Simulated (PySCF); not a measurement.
# GaBr (GaBr): NMR shifts and electronic excitations in gas and solvents, part 1 of 2

Aim: compute the NMR shifts and electronic excitations of GaBr (GaBr) (`[Ga][Br]`), and see what a dielectric continuum does where one was used.

Computed with PySCF 2.14.0, with density-fitted response routines of our own, on a single molecule, in the gas phase or a continuum. Atoms are numbered from 0 throughout.

**Measured values to compare with.**

Liu, Meijer, Perez-Rios, Phys. Chem. Chem. Phys. 22 (2020) 24191 reports, for the gas: dipole moment 2.45 D.

The results are compared with them further down.

## (1) The starting structure

2 atoms, charge 0, multiplicity 1; geometry from: GFN2-xTB. The atoms were then displaced at random by about 0.01 Å, so the start is not that level's minimum.

Bonds of the start (Å): Ga0–Br1 2.43.

## (2) Relaxing the molecule at PBE0-D3(BJ)/def2-TZVP

What the job is given:

```
{"job": {"xc": "PBE0", "basis": "def2-TZVP", "d3": "d3bj", "grid": 2, "shake": 0.01, "kind": "geom"}, "charge": 0, "multiplicity": 1}
Ga     1.222410    -0.028970     0.001960
Br    -1.204920     0.000150    -0.014090
```

Run with:

```bash
OMP_NUM_THREADS=1 python probes_run.py task.json out
```

This one command runs all jobs of the session in turn.

Standard output:

```text
step   0  E = -4498.52626398  max force = 0.008900
step   1  E = -4498.52671220  max force = 0.001820
step   2  E = -4498.52672920  max force = 0.000215
step   3  E = -4498.52672944  max force = 0.000010
optimisation converged
```

Wall time 12 s (1 thread of Arm Neoverse V2, shared host); peak memory 0.36 GiB.

The steps of the relaxation:

| step | energy from step 0 (eV) | largest force component (eV/Å) |
| --- | --- | --- |
| 0 | 0.0000 | 0.4577 |
| 1 | -0.0122 | 0.0936 |
| 2 | -0.0127 | 0.0111 |
| 3 | -0.0127 | 0.0005 |

The bond:

| bond | before (Å) | after (Å) | change (Å) |
| --- | --- | --- | --- |
| Ga0–Br1 | 2.428 | 2.374 | -0.053 |

The next job starts from the end point, and lists it.

| at the end point | value |
| --- | --- |
| point group (found at 0.08 Å tolerance) | Cinfv |
| rotational constants (GHz, main isotopes) | 2.437, 2.437 |
| dipole moment (D) | 2.49 |

## (3) Shielding tensors: PBE0/pcSseg-2

What the job is given:

```
{"job": {"kind": "nmr", "xc": "PBE0", "basis": "pcSseg-2"}, "charge": 0, "multiplicity": 1}
Ga     1.195697    -0.028686     0.001786
Br    -1.178207    -0.000134    -0.013916
```

Method: GIAO PBE0/pcSseg-2 NMR shielding, non-relativistic, gas phase.

Standard output:

```text
coarse grid: 14752 points
cycle   1  E = -4498.5274652960  dE = -1.818e+00  |g| = 1.353e+00  |ddm| = 1.339e+00
cycle   2  E = -4498.4501343371  dE =  7.733e-02  |g| = 1.430e+00  |ddm| = 1.055e+00
cycle   3  E = -4498.5997585774  dE = -1.496e-01  |g| = 3.511e-01  |ddm| = 7.068e-01
cycle   4  E = -4498.6092090468  dE = -9.450e-03  |g| = 6.904e-02  |ddm| = 1.482e-01
cycle   5  E = -4498.6093966853  dE = -1.876e-04  |g| = 5.711e-03  |ddm| = 1.905e-02
cycle   6  E = -4498.6093999731  dE = -3.288e-06  |g| = 3.053e-03  |ddm| = 9.297e-03
final grid: 26368 points
cycle   7  E = -4498.6094250531  dE =  1.915e-06  |g| = 4.775e-03  |ddm| = 7.636e-03
cycle   8  E = -4498.6094208653  dE =  4.188e-06  |g| = 7.293e-03  |ddm| = 9.907e-03
cycle   9  E = -4498.6094298972  dE = -9.032e-06  |g| = 5.783e-04  |ddm| = 5.153e-03
cycle  10  E = -4498.6094299495  dE = -5.231e-08  |g| = 1.214e-04  |ddm| = 3.823e-04
cycle  11  E = -4498.6094299517  dE = -2.233e-09  |g| = 2.888e-06  |ddm| = 9.290e-05
cycle  12  E = -4498.6094299518  dE = -1.546e-11  |g| = 1.870e-06  |ddm| = 8.638e-06
converged SCF energy = -4498.6094299518

GIAO shielding tensors (ppm)
atom      isotropic    diamagn.    paramagn.     s11        s22        s33       span
  0 Ga    1618.285    2636.635   -1018.351   1105.619   1105.635   2643.600   1537.981
  1 Br    1703.815    3125.242   -1421.427    990.537    990.560   3130.347   2139.810
```

Run time: 6.8 s. Hardware: 1 thread of Arm Neoverse V2, shared host; peak memory 0.55 GiB.

Shifts follow as δ = σ(reference) − σ, with reference shieldings (ppm) from runs at the same level and on the same kind of geometry: ⁷¹Ga GaH4- 1718, ⁷⁹Br HBr 2595. The references are single molecules in the gas phase. Shifts against hydride references such as AlH4− lie on their own scale.

| atoms | environment | σ (ppm) | δ (ppm) |
| --- | --- | --- | --- |
| Ga0 | Ga bonded to Br | 1618 | 99 |
| Br1 | bromine bonded to Ga | 1704 | 891 |

Charges from the same density, by scheme (e):

| atoms | Mulliken | IAO | Hirshfeld | ESP fit |
| --- | --- | --- | --- | --- |
| Ga0 | 0.39 | 0.30 | 0.27 | 0.24 |
| Br1 | -0.39 | -0.30 | -0.27 | -0.24 |

Mayer bond orders: Ga0–Br1 1.02.

## (4) NMR shieldings: KT3/pcSseg-2

What the job is given:

```
{"job": {"kind": "nmr", "xc": "KT3", "basis": "pcSseg-2", "pop": false}, "charge": 0, "multiplicity": 1}
Ga     1.195697    -0.028686     0.001786
Br    -1.178207    -0.000134    -0.013916
```

With the program's defaults for keys left out, this is: GIAO KT3/pcSseg-2 NMR shielding, non-relativistic, gas phase.

Standard output:

```text
coarse grid: 14752 points
cycle   1  E = -4515.9157783687  dE = -1.762e+00  |g| = 8.059e-01  |ddm| = 1.239e+00
cycle   2  E = -4515.6740911309  dE =  2.417e-01  |g| = 1.092e+00  |ddm| = 1.213e+00
cycle   3  E = -4515.9136223207  dE = -2.395e-01  |g| = 4.354e-01  |ddm| = 1.211e+00
cycle   4  E = -4515.9547113515  dE = -4.109e-02  |g| = 9.300e-02  |ddm| = 3.942e-01
cycle   5  E = -4515.9551872903  dE = -4.759e-04  |g| = 2.260e-02  |ddm| = 5.546e-02
cycle   6  E = -4515.9551911479  dE = -3.858e-06  |g| = 1.025e-02  |ddm| = 9.379e-03
cycle   7  E = -4515.9552298378  dE = -3.869e-05  |g| = 8.329e-04  |ddm| = 1.213e-02
cycle   8  E = -4515.9552299393  dE = -1.015e-07  |g| = 2.400e-04  |ddm| = 1.076e-03
final grid: 26368 points
cycle   9  E = -4515.9552582655  dE = -5.732e-09  |g| = 3.945e-04  |ddm| = 8.933e-04
cycle  10  E = -4515.9552581743  dE =  9.126e-08  |g| = 7.333e-04  |ddm| = 1.121e-03
cycle  11  E = -4515.9552583051  dE = -1.308e-07  |g| = 9.537e-05  |ddm| = 6.930e-04
cycle  12  E = -4515.9552583060  dE = -9.022e-10  |g| = 1.744e-05  |ddm| = 5.001e-05
converged SCF energy = -4515.9552583060

GIAO shielding tensors (ppm)
atom      isotropic    diamagn.    paramagn.     s11        s22        s33       span
  0 Ga    1634.915    2641.041   -1006.126   1128.287   1128.287   2648.171   1519.884
  1 Br    1709.736    3130.291   -1420.555    997.074    997.074   3135.061   2137.987
```

Wall time 6.3 s (1 thread of Arm Neoverse V2, shared host); peak memory 0.54 GiB.

Key values: δ Ga0 84, Br1 863 ppm.

## (5) NMR shieldings: wB97X-D/pcSseg-2

What the job is given:

```
{"job": {"kind": "nmr", "xc": "wB97X-D", "basis": "pcSseg-2", "pop": false}, "charge": 0, "multiplicity": 1}
Ga     1.195697    -0.028686     0.001786
Br    -1.178207    -0.000134    -0.013916
```

Method: GIAO wB97X-D/pcSseg-2 NMR shielding, non-relativistic, gas phase.

Standard output:

```text
coarse grid: 14752 points
cycle   1  E = -4499.2076463942  dE = -1.875e+00  |g| = 1.307e+00  |ddm| = 1.299e+00
cycle   2  E = -4499.1989657372  dE =  8.681e-03  |g| = 1.217e+00  |ddm| = 8.573e-01
cycle   3  E = -4499.2847793448  dE = -8.581e-02  |g| = 2.668e-01  |ddm| = 4.071e-01
cycle   4  E = -4499.2884509885  dE = -3.672e-03  |g| = 3.705e-02  |ddm| = 6.116e-02
cycle   5  E = -4499.2885297797  dE = -7.879e-05  |g| = 3.530e-03  |ddm| = 1.485e-02
cycle   6  E = -4499.2885336865  dE = -3.907e-06  |g| = 1.923e-03  |ddm| = 7.284e-03
final grid: 26368 points
cycle   7  E = -4499.2887552494  dE = -8.701e-07  |g| = 2.754e-03  |ddm| = 3.433e-03
cycle   8  E = -4499.2887553655  dE = -1.161e-07  |g| = 2.835e-03  |ddm| = 2.331e-03
cycle   9  E = -4499.2887558339  dE = -4.684e-07  |g| = 1.072e-04  |ddm| = 9.256e-04
cycle  10  E = -4499.2887558403  dE = -6.373e-09  |g| = 7.056e-05  |ddm| = 1.964e-04
cycle  11  E = -4499.2887558423  dE = -2.046e-09  |g| = 3.267e-05  |ddm| = 1.395e-04
cycle  12  E = -4499.2887558426  dE = -3.274e-10  |g| = 4.962e-06  |ddm| = 5.771e-05
converged SCF energy = -4499.2887558426

GIAO shielding tensors (ppm)
atom      isotropic    diamagn.    paramagn.     s11        s22        s33       span
  0 Ga    1588.802    2636.805   -1048.003   1061.376   1061.381   2643.649   1582.272
  1 Br    1679.672    3125.459   -1445.787    954.241    954.250   3130.525   2176.284
```

Wall time 6.7 s (1 thread of Arm Neoverse V2, shared host); peak memory 0.56 GiB.

This run: δ Ga0 123, Br1 901 ppm.

## (6) Nuclear shieldings: B97-2/pcSseg-2

What the job is given:

```
{"job": {"kind": "nmr", "xc": "B97-2", "basis": "pcSseg-2", "pop": false}, "charge": 0, "multiplicity": 1}
Ga     1.195697    -0.028686     0.001786
Br    -1.178207    -0.000134    -0.013916
```

With the program's defaults for keys left out, this is: GIAO B97-2/pcSseg-2 NMR shielding, non-relativistic, gas phase.

Standard output:

```text
coarse grid: 14752 points
cycle   1  E = -4500.2748602236  dE = -1.817e+00  |g| = 1.162e+00  |ddm| = 1.303e+00
cycle   2  E = -4500.1929638559  dE =  8.190e-02  |g| = 1.209e+00  |ddm| = 1.041e+00
cycle   3  E = -4500.3252066254  dE = -1.322e-01  |g| = 3.701e-01  |ddm| = 7.615e-01
cycle   4  E = -4500.3383327970  dE = -1.313e-02  |g| = 6.951e-02  |ddm| = 1.854e-01
cycle   5  E = -4500.3385194638  dE = -1.867e-04  |g| = 5.002e-03  |ddm| = 2.197e-02
cycle   6  E = -4500.3385202374  dE = -7.736e-07  |g| = 2.869e-03  |ddm| = 7.282e-03
final grid: 26368 points
cycle   7  E = -4500.3385422097  dE =  1.577e-06  |g| = 4.396e-03  |ddm| = 7.059e-03
cycle   8  E = -4500.3385384855  dE =  3.724e-06  |g| = 6.725e-03  |ddm| = 9.221e-03
cycle   9  E = -4500.3385461782  dE = -7.693e-06  |g| = 5.320e-04  |ddm| = 4.912e-03
cycle  10  E = -4500.3385462178  dE = -3.961e-08  |g| = 1.230e-04  |ddm| = 3.328e-04
cycle  11  E = -4500.3385462200  dE = -2.233e-09  |g| = 5.167e-06  |ddm| = 8.906e-05
cycle  12  E = -4500.3385462200  dE = -1.819e-11  |g| = 2.781e-06  |ddm| = 7.702e-06
converged SCF energy = -4500.3385462200

GIAO shielding tensors (ppm)
atom      isotropic    diamagn.    paramagn.     s11        s22        s33       span
  0 Ga    1621.066    2637.829   -1016.763   1109.217   1109.218   2644.762   1535.545
  1 Br    1703.204    3126.616   -1423.412    988.971    988.981   3131.659   2142.688
```

Run time: 4.8 s. Hardware: 1 thread of Arm Neoverse V2, shared host; peak memory 0.56 GiB.

Key values: δ Ga0 92, Br1 872 ppm.

## (7) NMR shieldings: WP04/pcSseg-2 in chloroform

What the job is given:

```
{"job": {"kind": "nmr", "xc": "WP04", "basis": "pcSseg-2", "pop": false, "solvent": "chloroform"}, "charge": 0, "multiplicity": 1}
Ga     1.195697    -0.028686     0.001786
Br    -1.178207    -0.000134    -0.013916
```

With the program's defaults for keys left out, this is: GIAO WP04/pcSseg-2 NMR shielding, non-relativistic, IEF-PCM chloroform.

Standard output:

```text
coarse grid: 14752 points
cycle   1  E = -4522.4475509634  dE = -1.756e+00  |g| = 6.431e-01  |ddm| = 1.190e+00
cycle   2  E = -4522.4037435886  dE =  4.381e-02  |g| = 6.015e-01  |ddm| = 9.881e-01
cycle   3  E = -4522.4783825238  dE = -7.464e-02  |g| = 2.837e-01  |ddm| = 7.042e-01
cycle   4  E = -4522.4861990693  dE = -7.817e-03  |g| = 5.744e-02  |ddm| = 1.188e-01
cycle   5  E = -4522.4870524659  dE = -8.534e-04  |g| = 1.830e-02  |ddm| = 5.981e-02
cycle   6  E = -4522.4870764232  dE = -2.396e-05  |g| = 3.931e-03  |ddm| = 1.191e-02
cycle   7  E = -4522.4870777528  dE = -1.330e-06  |g| = 2.418e-04  |ddm| = 1.888e-03
final grid: 26368 points
cycle   8  E = -4522.4871122697  dE = -2.563e-08  |g| = 2.213e-04  |ddm| = 6.598e-04
cycle   9  E = -4522.4871122632  dE =  6.516e-09  |g| = 3.383e-04  |ddm| = 5.392e-04
cycle  10  E = -4522.4871122822  dE = -1.903e-08  |g| = 3.708e-05  |ddm| = 2.481e-04
cycle  11  E = -4522.4871122825  dE = -2.701e-10  |g| = 1.076e-05  |ddm| = 3.603e-05
converged SCF energy = -4522.4871122825

GIAO shielding tensors (ppm)
atom      isotropic    diamagn.    paramagn.     s11        s22        s33       span
  0 Ga    1715.543    2642.505    -926.962   1248.402   1248.406   2649.822   1401.419
  1 Br    1929.212    3133.803   -1204.591   1324.756   1324.765   3138.116   1813.361
```

Run time: 4.7 s. Hardware: 1 thread of Arm Neoverse V2, shared host; peak memory 0.56 GiB.

Key values: δ Ga0 -63, Br1 588 ppm.

(Continued in part 2 of 2.)
